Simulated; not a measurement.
# C₂H₈MgN₂: a spread of methods and bases

Aim: run C₂H₈MgN₂ under a spread of inputs, and see what each costs and gives.

The runs use an electronic-structure code, Gaussian basis; the settings change from run to run.

### 1 The molecule

An earlier PBE0-D4 in a triple-zeta def2 set relaxation fixed the geometry.

SMILES `C[N](C)[Mg][NH2]`, 13 atoms, charge 0, spin multiplicity 1.

Atoms are counted from 1 here; the program's logs count them from 0.

Bond lengths: C1–N2 1.438 Å, C1–H6 1.104 Å, C1–H7 1.104 Å, C1–H8 1.096 Å, N2–C3 1.438 Å, N2–Mg4 1.897 Å, C3–H9 1.104 Å, C3–H10 1.096 Å, C3–H11 1.104 Å, Mg4–N5 1.884 Å, N5–H12 1.009 Å, N5–H13 1.009 Å. Angles: N2–C1–H6 112.4°, N2–C1–H7 112.4°, N2–C1–H8 111.6°, H6–C1–H7 106.3°, H6–C1–H8 106.9°, H7–C1–H8 106.9°, C1–N2–C3 110.5°, C1–N2–Mg4 124.7°, C3–N2–Mg4 124.7°, N2–C3–H9 112.4°, N2–C3–H10 111.6°, N2–C3–H11 112.4°, H9–C3–H10 106.9°, H9–C3–H11 106.3°, H10–C3–H11 106.9°, N2–Mg4–N5 180.0°, Mg4–N5–H12 126.4°, Mg4–N5–H13 126.4° and more.

### 2 PBE0/cc-pVTZ

Options: charge -1, multiplicity 2, atoms shaken by 0.15 Å, D3(BJ) dispersion, the search for lower states set to light.

Input file in.yaml:

```yaml
crystal:
  periodic: [false, false, false]
  atoms:
    - {symbol: C, position_ang: [-1.320121, -1.144370, 0.120800]}
    - {symbol: N, position_ang: [-0.040951, -0.650967, 0.006394]}
    - {symbol: C, position_ang: [0.914655, -1.145598, 0.261743]}
    - {symbol: Mg, position_ang: [0.225556, 1.517200, -0.012309]}
    - {symbol: N, position_ang: [0.359374, 3.258029, -0.880596]}
    - {symbol: H, position_ang: [-1.467383, -1.473315, 1.322182]}
    - {symbol: H, position_ang: [-1.400451, -1.692792, -0.336022]}
    - {symbol: H, position_ang: [-1.931729, -0.429693, 0.200120]}
    - {symbol: H, position_ang: [1.192230, -2.042128, 1.194690]}
    - {symbol: H, position_ang: [1.831952, -0.943989, -0.187649]}
    - {symbol: H, position_ang: [0.806903, -2.615561, -0.797473]}
    - {symbol: H, position_ang: [0.674418, 3.901397, 0.375294]}
    - {symbol: H, position_ang: [0.399459, 3.548504, -1.491259]}
basis:
  gaussian: {orbitals: cc-pVTZ}
total_charge: -1
magnetization: {spin_polarized: true, initial_magnetization: 1}
hamiltonian: {xc: {name: PBE0}, dispersion: d3bj}
scf: {lower_state_search: light}
```

Run with:

```console
$ dft run in.yaml --threads 4 --pin off --events-out ev --progress --plain --max-ram 10444MiB
```

Output:

```text
Functional definition: PBE0
  name "PBE0"
  cite "Adamo & Barone, J. Chem. Phys. 110, 6158 (1999) doi:10.1063/1.478522"
  cite "Perdew, Burke & Ernzerhof, Phys. Rev. Lett. 77, 3865 (1996) doi:10.1103/PhysRevLett.77.3865"
  parent pbe
  parameter a = 0.25
  parameter kappa = 0.804
  parameter beta = 0.06672455060314922
  exchange = (1 - a)*pbe_x(kappa = kappa, mu = beta*pi^2/3) + a*exact_x
  correlation = pbe_c(beta = beta)
1470 factors; their error is unknown
mean field evaluation 1: about -10586.3693 eV, gradient 6.1e1 eV
mean field evaluation 2: about -10485.9337 eV, gradient 1.1e2 eV
mean field evaluation 4: about -10601.9173 eV, gradient 1.4e1 eV
mean field evaluation 8: about -10603.4019 eV, gradient 8.2e-1 eV
mean field evaluation 16: about -10603.4851 eV, gradient 1.4e-2 eV
mean field -10603.48509862 eV, -389.6708900740 hartree, gradient 1.4e-5 eV, S^2 0.752392; 0 other end points of the search recorded, 0 dependent functions left out
reference -10603.48515132 eV, -389.6708920105 hartree; 24, 23 occupied and 242, 243 virtual orbitals, 1470 factors
Total energy: -10603.71608935 eV, -389.6793788268 hartree
```

Wall time 4.2 s (4 threads of Intel Xeon 6975P-C, shared host); peak memory 0.89 GiB.

⟨S²⟩ 0.752.

### 3 HF/cc-pVTZ-DK

This run has atoms shaken by 0.08 Å, a grid of angular degree 47, relativity set to none.

Input file in.yaml:

```yaml
crystal:
  periodic: [false, false, false]
  atoms:
    - {symbol: C, position_ang: [-1.493594, -1.035584, 0.167315]}
    - {symbol: N, position_ang: [-0.012612, -0.547547, -0.030862]}
    - {symbol: C, position_ang: [0.804984, -1.505570, 0.114907]}
    - {symbol: Mg, position_ang: [0.219764, 1.542436, -0.208048]}
    - {symbol: N, position_ang: [0.395832, 3.331250, -0.457256]}
    - {symbol: H, position_ang: [-1.561603, -1.665174, 1.184177]}
    - {symbol: H, position_ang: [-1.448297, -1.943565, -0.685136]}
    - {symbol: H, position_ang: [-2.158321, -0.651051, 0.117113]}
    - {symbol: H, position_ang: [0.972970, -2.006285, 1.129411]}
    - {symbol: H, position_ang: [1.998134, -1.056881, -0.026471]}
    - {symbol: H, position_ang: [0.967697, -2.202902, -0.636717]}
    - {symbol: H, position_ang: [0.374455, 3.764411, 0.324992]}
    - {symbol: H, position_ang: [0.483710, 3.662213, -1.388536]}
basis:
  gaussian: {orbitals: cc-pVTZ-DK, final_grid: {core_spheres: 20, valence_spheres: 16, degree: 47}}
hamiltonian: {xc: {name: HF}, pseudopotentials: {relativity: none}}
output: {forces: true}
```

Same command.

Output (excerpt; [...] marks lines left out):

```text
Functional definition: HF
  name "HF"
  cite "Fock, Z. Phys. 61, 126 (1930) doi:10.1007/BF01340294"
  parent pbe
[...]
1710 factors; their error is unknown
[...]
mean field -10576.09428645 eV, -388.6642962928 hartree, gradient 1.4e-5 eV, S^2 0.000000; 0 other end points of the search recorded, 0 dependent functions left out
[...]
reference -10576.09428645 eV, -388.6642962928 hartree; 23, 23 occupied and 243, 243 virtual orbitals, 1710 factors
WARN: the results are in doubt because the basis set is contracted for relativity, which is off
Total energy: -10576.09428645 eV, -388.6642962928 hartree
Atom 0 at    -1.493594    -1.035584     0.167315 Å, force    29.068127   -21.344868     1.559030 eV/Å
Atom 1 at    -0.012612    -0.547547    -0.030862 Å, force    -9.045159     8.697399    -0.022600 eV/Å
Atom 2 at     0.804984    -1.505570     0.114907 Å, force    10.480053    -3.003979     2.625832 eV/Å
Atom 3 at     0.219764     1.542436    -0.208048 Å, force    -0.200477    -4.163146     0.258281 eV/Å
Atom 4 at     0.395832     3.331250    -0.457256 Å, force     0.015149    -4.632964    -5.845884 eV/Å
Atom 5 at    -1.561603    -1.665174     1.184177 Å, force     0.280525     1.529996    -2.122379 eV/Å
Atom 6 at    -1.448297    -1.943565    -0.685136 Å, force    -1.188303     2.313459     2.338563 eV/Å
Atom 7 at    -2.158321    -0.651051     0.117113 Å, force   -24.926073    16.689883    -2.641020 eV/Å
Atom 8 at     0.972970    -2.006285     1.129411 Å, force    -0.904697     0.289989    -1.042130 eV/Å
Atom 9 at     1.998134    -1.056881    -0.026471 Å, force    -2.741445    -0.762209     0.634529 eV/Å
Atom 10 at     0.967697    -2.202902    -0.636717 Å, force    -0.955862    -2.122511    -1.492452 eV/Å
Atom 11 at     0.374455     3.764411     0.324992 Å, force     0.061718     5.079405     4.914688 eV/Å
Atom 12 at     0.483710     3.662213    -1.388536 Å, force     0.056444     1.429546     0.835542 eV/Å
Dipole moment:    -0.143446     0.466117    -0.002351 e Å
In doubt: the basis set is contracted for relativity, which is off
```

Run time: 1.9 s. Hardware: 4 threads of Intel Xeon 6975P-C, shared host; peak memory 0.79 GiB.

Largest force 36.097 eV/Å, dipole 2.34 D. The log holds a warning on this run.

### 4 PBE0/def2-mTZVPP

This run has density fitting with def2-universal-jkfit, high accuracy, the search for lower states set to full.

Input file in.yaml:

```yaml
crystal:
  periodic: [false, false, false]
  atoms:
    - {symbol: C, position_ang: [-1.344760, -1.134476, 0.189932]}
    - {symbol: N, position_ang: [-0.064586, -0.489936, 0.071625]}
    - {symbol: C, position_ang: [0.997427, -1.453164, 0.183834]}
    - {symbol: Mg, position_ang: [0.187896, 1.370949, -0.196260]}
    - {symbol: N, position_ang: [0.438706, 3.219424, -0.462360]}
    - {symbol: H, position_ang: [-1.467415, -1.651901, 1.157686]}
    - {symbol: H, position_ang: [-1.505699, -1.897303, -0.592066]}
    - {symbol: H, position_ang: [-2.168184, -0.415941, 0.107181]}
    - {symbol: H, position_ang: [0.982282, -1.985293, 1.151267]}
    - {symbol: H, position_ang: [1.982466, -0.980691, 0.096454]}
    - {symbol: H, position_ang: [0.944728, -2.230660, -0.598505]}
    - {symbol: H, position_ang: [0.533515, 3.920853, 0.256535]}
    - {symbol: H, position_ang: [0.504025, 3.693440, -1.350523]}
basis:
  gaussian: {orbitals: def2-mTZVPP, fitting: {mean_field: def2-universal-jkfit}}
hamiltonian: {xc: {name: PBE0}}
accuracy: high
scf: {lower_state_search: full}
```

The command is unchanged.

Output:

```text
Functional definition: PBE0
  name "PBE0"
  cite "Adamo & Barone, J. Chem. Phys. 110, 6158 (1999) doi:10.1063/1.478522"
  cite "Perdew, Burke & Ernzerhof, Phys. Rev. Lett. 77, 3865 (1996) doi:10.1103/PhysRevLett.77.3865"
  parent pbe
  parameter a = 0.25
  parameter kappa = 0.804
  parameter beta = 0.06672455060314922
  exchange = (1 - a)*pbe_x(kappa = kappa, mu = beta*pi^2/3) + a*exact_x
  correlation = pbe_c(beta = beta)
560 factors; integrals over basis functions are off by at most 4.0e-1 eV
mean field evaluation 1: about -10605.0757 eV, gradient 9.0e1 eV
mean field evaluation 2: about -10605.0743 eV, gradient 9.0e1 eV
mean field evaluation 4: about -10621.1907 eV, gradient 1.8e1 eV
mean field evaluation 8: about -10621.8018 eV, gradient 1.2e-1 eV
mean field evaluation 16: about -10621.8021 eV, gradient 8.3e-6 eV
mean field -10621.80207470 eV, -390.3440265291 hartree, gradient 5.8e-8 eV, S^2 0.000000; 1 other end points of the search recorded, 0 dependent functions left out
reference -10621.80207828 eV, -390.3440266608 hartree; 23, 23 occupied and 117, 117 virtual orbitals, 560 factors
Total energy: -10621.80207828 eV, -390.3440266608 hartree
```

Run time: 1.6 s. Hardware: 4 threads of Intel Xeon 6975P-C, shared host; peak memory 0.28 GiB.

### 5 LC-wPBE/6-31++G**

This run has multiplicity 3, atoms shaken by 0.08 Å, the search for lower states set to off.

Input file in.yaml:

```yaml
crystal:
  periodic: [false, false, false]
  atoms:
    - {symbol: C, position_ang: [-1.255508, -1.154872, 0.152812]}
    - {symbol: N, position_ang: [-0.106477, -0.376003, 0.020865]}
    - {symbol: C, position_ang: [1.058486, -1.314817, 0.047797]}
    - {symbol: Mg, position_ang: [0.286263, 1.434058, -0.125383]}
    - {symbol: N, position_ang: [0.533271, 3.272031, -0.470055]}
    - {symbol: H, position_ang: [-1.500604, -1.605396, 1.073644]}
    - {symbol: H, position_ang: [-1.488764, -1.967439, -0.631367]}
    - {symbol: H, position_ang: [-2.156478, -0.469206, -0.053144]}
    - {symbol: H, position_ang: [0.733733, -1.999925, 1.061514]}
    - {symbol: H, position_ang: [2.107483, -1.024197, 0.118426]}
    - {symbol: H, position_ang: [0.948984, -2.203773, -0.536226]}
    - {symbol: H, position_ang: [0.434653, 3.871765, 0.316571]}
    - {symbol: H, position_ang: [0.575092, 3.585298, -1.458650]}
basis:
  gaussian: {orbitals: "6-31++G**"}
magnetization: {spin_polarized: true, initial_magnetization: 2}
hamiltonian: {xc: {name: LC-wPBE}}
scf: {lower_state_search: off}
```

Launched as before.

Output (excerpt; [...] marks lines left out):

```text
Functional definition: LC-wPBE
  name "LC-wPBE"
  cite "Vydrov & Scuseria, J. Chem. Phys. 125, 234109 (2006) doi:10.1063/1.2409292"
  cite "Heyd & Scuseria, J. Chem. Phys. 120, 7274 (2004) doi:10.1063/1.1668634"
  cite "Ernzerhof & Perdew, J. Chem. Phys. 109, 3313 (1998) doi:10.1063/1.476928"
  cite "Perdew, Burke & Ernzerhof, Phys. Rev. Lett. 77, 3865 (1996) doi:10.1103/PhysRevLett.77.3865"
  parent pbe
[...]
1514 factors; their error is unknown
573 factors; integrals over basis functions are off by at most 4.1e-5 eV
[...]
mean field -10619.24393874 eV, -390.2500167666 hartree, gradient 9.9e-6 eV, S^2 2.008145; 0 other end points of the search recorded, 0 dependent functions left out
reference -10619.24393876 eV, -390.2500167675 hartree; 24, 22 occupied and 123, 125 virtual orbitals, 1514 factors
Total energy: -10619.24393876 eV, -390.2500167675 hartree
Checks for a lower state left out: stability, starts, cluster_reference, orbital_swaps, neighbouring_geometries, increment
```

Wall time 1.8 s (4 threads of Intel Xeon 6975P-C, shared host); peak memory 0.3 GiB.

⟨S²⟩ 2.008.

[end of part 1 of 2]
